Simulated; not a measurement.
**Cu(CO)(SH) (CHCuOS): a spread of methods and bases**

Aim: run Cu(CO)(SH) (CHCuOS) under a spread of inputs, and see what each costs and gives.

Program: an electronic-structure code, Gaussian basis. Level of theory: the settings change from run to run. These are calculated values, not measurements.

## (1) The relaxed structure

The structure was relaxed beforehand with r2SCAN-D4/def2-SVP.

5 atoms, charge 0, spin multiplicity 1.

Atoms are counted from 1 here; the program's logs count them from 0.

Bond lengths: Cu1–C2 1.788 Å, Cu1–S4 2.129 Å, C2–O3 1.141 Å, S4–H5 1.355 Å. Angles: C2–Cu1–S4 179.2°, Cu1–C2–O3 179.2°, Cu1–S4–H5 91.9°.

## (2) wPBEh/pcseg-2

The input, in.yaml:

```yaml
crystal:
  periodic: [false, false, false]
  atoms:
    - {symbol: Cu, position_ang: [0.243741, 0.098698, -0.077340]}
    - {symbol: C, position_ang: [0.230138, 0.104461, 1.710582]}
    - {symbol: O, position_ang: [0.207526, 0.102577, 2.851182]}
    - {symbol: S, position_ang: [0.285552, 0.103361, -2.206300]}
    - {symbol: H, position_ang: [-0.966957, -0.409097, -2.278134]}
basis:
  gaussian: {orbitals: pcseg-2}
hamiltonian: {xc: {name: wPBEh}}
scf: {omitted_lower_state_checks: [starts]}
output: {forces: true}
```

Launch:

```sh
dft run in.yaml --threads 4 --pin off --events-out ev --progress --plain --max-ram 3916MiB
```

Log (excerpt; [...] marks lines left out):

```text
Functional definition: wPBEh
  name "wPBEh"
  cite "Heyd, Scuseria & Ernzerhof, J. Chem. Phys. 118, 8207 (2003) doi:10.1063/1.1564060"
  cite "Krukau, Vydrov, Izmaylov & Scuseria, J. Chem. Phys. 125, 224106 (2006) doi:10.1063/1.2404663"
  cite "Heyd & Scuseria, J. Chem. Phys. 120, 7274 (2004) doi:10.1063/1.1668634"
  cite "Ernzerhof & Perdew, J. Chem. Phys. 109, 3313 (1998) doi:10.1063/1.476928"
  cite "Perdew, Burke & Ernzerhof, Phys. Rev. Lett. 77, 3865 (1996) doi:10.1103/PhysRevLett.77.3865"
  parent pbe
[...]
1164 factors; their error is unknown
67 factors; integrals over basis functions are off by at most 1.1e-6 eV
[...]
mean field -58567.67805042 eV, -2152.3224697550 hartree, gradient 6.2e-5 eV, S^2 0.000000; 0 other end points of the search recorded, 0 dependent functions left out
[...]
reference -58567.67808630 eV, -2152.3224710736 hartree; 30, 30 occupied and 134, 134 virtual orbitals, 1164 factors
Total energy: -58567.67808630 eV, -2152.3224710736 hartree
Atom 0 at     0.243741     0.098698    -0.077340 Å, force     0.042576     0.014852    -0.519892 eV/Å
Atom 1 at     0.230138     0.104461     1.710582 Å, force    -0.045410    -0.004760     2.239372 eV/Å
Atom 2 at     0.207526     0.102577     2.851182 Å, force     0.039006     0.004697    -1.767453 eV/Å
Atom 3 at     0.285552     0.103361    -2.206300 Å, force    -0.241577    -0.098474     0.095671 eV/Å
Atom 4 at    -0.966957    -0.409097    -2.278134 Å, force     0.205405     0.083686    -0.047698 eV/Å
Dipole moment:    -0.149011    -0.056136     0.812355 e Å
Checks for a lower state left out: starts
```

It took 2.4 s on 4 threads of Arm Neoverse V2, shared host.

Largest force 2.240 eV/Å, dipole 3.98 D.

## (3) SPW92/ANO-RCC-VTZP


The input, in.yaml:

```yaml
crystal:
  periodic: [false, false, false]
  atoms:
    - {symbol: Cu, position_ang: [0.493192, 0.536308, 0.046384]}
    - {symbol: C, position_ang: [-0.240062, 0.201089, 1.743665]}
    - {symbol: O, position_ang: [0.414382, 0.100992, 3.190183]}
    - {symbol: S, position_ang: [0.400199, 0.314871, -1.994477]}
    - {symbol: H, position_ang: [-0.759558, -0.363708, -2.149776]}
basis:
  gaussian: {orbitals: ANO-RCC-VTZP}
hamiltonian: {xc: {name: SPW92}}
scf: {omitted_lower_state_checks: [starts]}
output: {forces: true}
```

Launched as before.

Log (excerpt; [...] marks lines left out):

```text
Functional definition: SPW92
  name "SPW92"
  cite "Dirac, Proc. Camb. Phil. Soc. 26, 376 (1930) doi:10.1017/S0305004100016108"
  cite "Slater, Phys. Rev. 81, 385 (1951) doi:10.1103/PhysRev.81.385"
  cite "Perdew & Wang, Phys. Rev. B 45, 13244 (1992) doi:10.1103/PhysRevB.45.13244"
[...]
1327 factors; their error is unknown
[...]
mean field -58856.20536168 eV, -2162.9256528729 hartree, gradient 7.5e-6 eV, S^2 0.000000; 0 other end points of the search recorded, 0 dependent functions left out
[...]
reference -58856.20542934 eV, -2162.9256553592 hartree; 30, 30 occupied and 137, 137 virtual orbitals, 1327 factors
Total energy: -58856.20542934 eV, -2162.9256553592 hartree
Relativity: scalar
Atom 0 at     0.493192     0.536308     0.046384 Å, force    -1.663863    -0.517943     1.648668 eV/Å
Atom 1 at    -0.240062     0.201089     1.743665 Å, force     6.084424    -0.262904     9.111484 eV/Å
Atom 2 at     0.414382     0.100992     3.190183 Å, force    -4.935151     0.651049   -10.422823 eV/Å
Atom 3 at     0.400199     0.314871    -1.994477 Å, force     0.723086     0.135724    -0.663028 eV/Å
Atom 4 at    -0.759558    -0.363708    -2.149776 Å, force    -0.208496    -0.005925     0.325699 eV/Å
Dipole moment:    -0.120603     0.054085    -0.102734 e Å
Checks for a lower state left out: starts
```

Run time: 3.1 s. Hardware: 4 threads of Arm Neoverse V2, shared host.

Largest force 11.551 eV/Å, dipole 0.80 D.

## (4) r2SCAN0/def2-TZVP

Options: coordinates scaled by 1.05.

The input, in.yaml:

```yaml
crystal:
  periodic: [false, false, false]
  atoms:
    - {symbol: Cu, position_ang: [0.255928, 0.103633, -0.081207]}
    - {symbol: C, position_ang: [0.241645, 0.109684, 1.796111]}
    - {symbol: O, position_ang: [0.217902, 0.107706, 2.993741]}
    - {symbol: S, position_ang: [0.299829, 0.108529, -2.316615]}
    - {symbol: H, position_ang: [-1.015304, -0.429552, -2.392041]}
basis:
  gaussian: {orbitals: def2-TZVP}
hamiltonian: {xc: {name: r2SCAN0}}
scf: {omitted_lower_state_checks: [starts]}
output: {forces: true}
```

Same command.

Log (excerpt; [...] marks lines left out):

```text
Functional definition: r2SCAN0
  name "r2SCAN0"
  cite "Bursch, Neugebauer, Ehlert & Grimme, J. Chem. Phys. 156, 134105 (2022) doi:10.1063/5.0086040"
  cite "Furness, Kaplan, Ning, Perdew & Sun, J. Phys. Chem. Lett. 11, 8208 (2020) doi:10.1021/acs.jpclett.0c02405"
  cite "Furness, Kaplan, Ning, Perdew & Sun, J. Phys. Chem. Lett. 11, 9248 (2020) doi:10.1021/acs.jpclett.0c03077"
  parent r2scan
[...]
1188 factors; their error is unknown
[...]
mean field -58574.21273674 eV, -2152.5626150477 hartree, gradient 2.5e-5 eV, S^2 0.000000; 0 other end points of the search recorded, 0 dependent functions left out
[...]
reference -58574.21274727 eV, -2152.5626154350 hartree; 30, 30 occupied and 120, 120 virtual orbitals, 1188 factors
Total energy: -58574.21274727 eV, -2152.5626154350 hartree
Atom 0 at     0.255928     0.103633    -0.081207 Å, force     0.011122     0.003903    -0.284500 eV/Å
Atom 1 at     0.241645     0.109684     1.796111 Å, force    -0.154100    -0.018551     6.940668 eV/Å
Atom 2 at     0.217902     0.107706     2.993741 Å, force     0.160460     0.014939    -7.868241 eV/Å
Atom 3 at     0.299829     0.108529    -2.316615 Å, force    -1.695815    -0.687011     1.108150 eV/Å
Atom 4 at    -1.015304    -0.429552    -2.392041 Å, force     1.678333     0.686720     0.103923 eV/Å
Dipole moment:    -0.135001    -0.049998     0.884900 e Å
Checks for a lower state left out: starts
```

It took 3.4 s on 4 threads of Arm Neoverse V2, shared host.

Largest force 7.870 eV/Å, dipole 4.31 D.

## (5) rPW86-PBE/pcseg-2

Set apart from the defaults: density fitting with def2-universal-jkfit, a point charge of 1.00 e beside it, the search for lower states set to full.

The input, in.yaml:

```yaml
crystal:
  periodic: [false, false, false]
  atoms:
    - {symbol: Cu, position_ang: [0.243741, 0.098698, -0.077340]}
    - {symbol: C, position_ang: [0.230138, 0.104461, 1.710582]}
    - {symbol: O, position_ang: [0.207526, 0.102577, 2.851182]}
    - {symbol: S, position_ang: [0.285552, 0.103361, -2.206300]}
    - {symbol: H, position_ang: [-0.966957, -0.409097, -2.278134]}
basis:
  gaussian: {orbitals: pcseg-2, fitting: {mean_field: def2-universal-jkfit}, point_charges: [{charge: 1.00, position_ang: [5.047, -0.911, -0.184]}]}
hamiltonian: {xc: {name: rPW86-PBE}}
scf: {lower_state_search: full}
output: {forces: true}
```

Same command.

Log (excerpt; [...] marks lines left out):

```text
Functional definition: rPW86-PBE
  name "rPW86-PBE"
  cite "Murray, Lee & Langreth, J. Chem. Theory Comput. 5, 2754 (2009) doi:10.1021/ct900365q"
  cite "Perdew, Burke & Ernzerhof, Phys. Rev. Lett. 77, 3865 (1996) doi:10.1103/PhysRevLett.77.3865"
  parent pbe
[...]
562 factors; integrals over basis functions are off by at most 1.2e0 eV
[...]
mean field -58618.41932899 eV, -2154.1871773487 hartree, gradient 6.1e-5 eV, S^2 0.000000; 2 other end points of the search recorded, 0 dependent functions left out
[...]
reference -58618.41942506 eV, -2154.1871808793 hartree; 30, 30 occupied and 134, 134 virtual orbitals, 562 factors
Total energy: -58618.41942506 eV, -2154.1871808793 hartree
Atom 0 at     0.243741     0.098698    -0.077340 Å, force    -0.111219     0.002547    -0.422381 eV/Å
Atom 1 at     0.230138     0.104461     1.710582 Å, force    -0.013645     0.041996     0.337741 eV/Å
Atom 2 at     0.207526     0.102577     2.851182 Å, force     0.000292    -0.010962     0.226005 eV/Å
Atom 3 at     0.285552     0.103361    -2.206300 Å, force     0.147598     0.019326    -0.019040 eV/Å
Atom 4 at    -0.966957    -0.409097    -2.278134 Å, force     0.006778    -0.046684    -0.041839 eV/Å
Dipole moment:    -0.337471    -0.018257     0.616043 e Å
```

Run time: 3.7 s. Hardware: 4 threads of Arm Neoverse V2, shared host.

Largest force 0.437 eV/Å, dipole 3.38 D.

## (6) The runs in one table

```csv
level,charge,multiplicity,geometry,functions,energy (eV),time
wPBEh/pcseg-2,0,1,relaxed,164,-58567.678,2.4 s
SPW92/ANO-RCC-VTZP,0,1,shaken,167,-58856.205,3.1 s
r2SCAN0/def2-TZVP,0,1,scaled,150,-58574.213,3.4 s
rPW86-PBE/pcseg-2,0,1,"relaxed, point charge",164,-58618.419,3.7 s
```

## (7) Outcome

| quantity | value |
| --- | --- |
| runs | 4 |
| quickest | wPBEh/pcseg-2, 2.4 s |
| slowest | rPW86-PBE/pcseg-2, 3.7 s |

In words: The times lie within a factor of two. At the r2SCAN-D4/def2-SVP geometry and in the same state, runs without warnings or point charges leave forces up to 2.24 eV/Å (wPBEh/pcseg-2), against 11.6 eV/Å where the atoms were moved.
